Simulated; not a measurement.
# Se: trial inputs

Aim: change settings of a sound input for Se at random, sound and unsound, see how each run ends, and step back from each failure until it runs.

Method: DFT PBE, scalar-relativistic, plane waves, PAW for the reference; the trials change it, as their inputs show.

3 further runs of the same task are left out: 1 for a known fault of the program, 2 set aside as unsound or not needed.

## Step 1: The system as given

It takes space group Fd-3m (No. 227, cubic). The conventional cell has a = 6.251 Å, b = 6.251 Å, c = 6.251 Å, α = 90.00°, β = 90.00°, γ = 90.00°. Around Se (site symmetry -43m) lie 4 Se at 2.71 Å.

As a file:

```
Se
1.0
     0.00000    3.12557    3.12557
     3.12557    0.00000    3.12557
     3.12557    3.12557    0.00000
Se
2
Cartesian
  3.1256 3.1256 3.1256
  4.6883 4.6883 4.6883
```

Source of the structure: the Materials Project (structure only). It is taken as it stands there.

## Step 2: The reference input

input.yaml reads:

```yaml
crystal:
  lattice:
    - [0.0, 3.12556657, 3.12556657]
    - [3.12556657, 0.0, 3.12556657]
    - [3.12556657, 3.12556657, 0.0]
  atoms:
    - { symbol: Se, position: [0.5, 0.5, 0.5] }
    - { symbol: Se, position: [0.75, 0.75, 0.75] }
basis:
  ecutwfc: 420
kpoints:
  mp_grid: { grid: [6, 6, 6] }
hamiltonian:
  xc: pbe
scf:
  occupations: { method: gaussian, width: 0.1 }
output:
  forces: true
  stress: true
  eigenvalues: true
```

It was run beforehand and gave: -5468.5661 eV/atom at zero smearing, pressure 1.61 GPa, largest force 0.000 eV/Å, no gap on the mesh, in 6 SCF cycles and 2.3 s.

These settings were drawn at random to show what each does; none of the numbers is a converged property of the crystal. Energies are extrapolated to zero smearing. Many trials also carry a cap on SCF cycles, which stays when other changes are undone.

## Step 3: Trial 1

input.yaml reads:

```yaml
crystal:
  lattice:
    - [0.0, 3.12556657, 3.12556657]
    - [3.12556657, 0.0, 3.12556657]
    - [3.12556657, 3.12556657, 0.0]
  atoms:
    - { symbol: Se, position: [0.4871224561, 0.5194979018, 0.527864121] }
    - { symbol: Se, position: [0.7624943637, 0.7433942537, 0.7111007309] }
basis:
  ecutwfc: 420
kpoints:
  mp_grid: { kspacing: 0.63 }
hamiltonian:
  xc: pbe
scf:
  occupations: { method: gaussian, width: 0.1 }
  n_extra_bands: -2
  convergence: { dr2_threshold: "1e-13 eV" }
  max_iter: 93
output:
  forces: true
  stress: true
  eigenvalues: true
md:
  timestep: 0.5
  n_steps: 6
  ensemble: npt
  temperature: 1200
  initial_velocities: maxwell_boltzmann
  seed: 57
```

The run is started by

```console
dft run input.yaml --threads 1 --pin off --max-ram 1331MiB --backend cpu --events-out ev --progress --plain --runs-dir out
```

Log:

```text
Error: YAML parse error: error: line 17 column 18: invalid u64
  --> <input>:17:18
   |
15 | scf:
16 |   occupations: { method: gaussian, width: 0.1 }
17 |   n_extra_bands: -2
   |                  ^ invalid u64
18 |   convergence: { dr2_threshold: "1e-13 eV" }
19 |   max_iter: 93
   |
```

Wall time 0.02 s (1 thread, shared host); peak memory 0.05 GiB.

The program refuses the input.

## Step 4: Trial 1, with the band count set back

Changes to input.yaml since step 3:

```diff
@@ -16,3 +16,2 @@
   occupations: { method: gaussian, width: 0.1 }
-  n_extra_bands: -2
   convergence: { dr2_threshold: "1e-13 eV" }
```

The run is started by

```console
dft run input.yaml --threads 1 --pin off --max-ram 1331MiB --backend cpu --events-out ev --progress --plain --runs-dir out
```

Log:

```text
Error: YAML parse error: error: line 26 column 13: unknown variant `npt`, expected one of nve, nve_milne, nvt_langevin, nvt_nose_hoover, npt_langevin
  --> <input>:26:13
   |
24 |   timestep: 0.5
25 |   n_steps: 6
26 |   ensemble: npt
   |             ^ unknown variant `npt`, expected one of nve, nve_milne, nvt_langevin, nvt_nose_hoover, npt_langevin
27 |   temperature: 1200
28 |   initial_velocities: maxwell_boltzmann
   |
```

Run time: 0.02 s. Hardware: 1 thread, shared host; peak memory 0.05 GiB.

The program refuses the input.

## Step 5: Trial 1, with the task set back

Changes to input.yaml since step 4:

```diff
@@ -22,8 +22 @@
   eigenvalues: true
-md:
-  timestep: 0.5
-  n_steps: 6
-  ensemble: npt
-  temperature: 1200
-  initial_velocities: maxwell_boltzmann
-  seed: 57
```

The run is started by

```console
dft run input.yaml --threads 1 --pin off --max-ram 1331MiB --backend cpu --events-out ev --progress --plain --runs-dir out
```

Log, cut to the lines that bear on the results:

```text
[...]
SCF converged after 11 iterations
Free energy (F): -10937.335733 eV
[...]
E sigma→0 (E₀):  -10937.331565 eV
Entropy (-TS):   -0.008335 eV (-4.167 meV/atom)
Fermi energy:    6.006291 eV
[...]
--- Forces (eV/Å), atoms counted from 1 ---
  atom   1  Se     0.66297596     0.37834737     0.41310649
  atom   2  Se    -0.66297596    -0.37834737    -0.41310649
[...]
--- Stress (GPa, compression-positive) ---
        4.018680      -1.131196      -1.491399
       -1.131196       1.809472      -4.068380
       -1.491399      -4.068380       1.660768
  P = ⅓ Tr σ = 2.4963 GPa (24.963 kbar)
--- Band table (eV; the first three rows and the last of 14) ---
  k-point 0: bands = ["-42.5115", "-42.4830", "-42.4815", "-42.4643", "-42.4234", "-42.4085", "-42.3422", "-42.3373", "-42.3361", "-42.3265", "-9.5059", "-3.9215", "1.2644", "2.8006", "3.9716", "4.3879", "5.0415", "6.4869", "10.4659", "13.7535"]
[...]
```

Wall time 2.9 s (1 thread of an Arm CPU, shared host); peak memory 0.35 GiB.

The run converges in 11 SCF iterations on 14 irreducible k-points: energy 99.7 meV per atom below the reference, pressure 2.50 GPa, largest force 0.868 eV/Å, no gap on the mesh.

(Continued in part 2 of 3.)
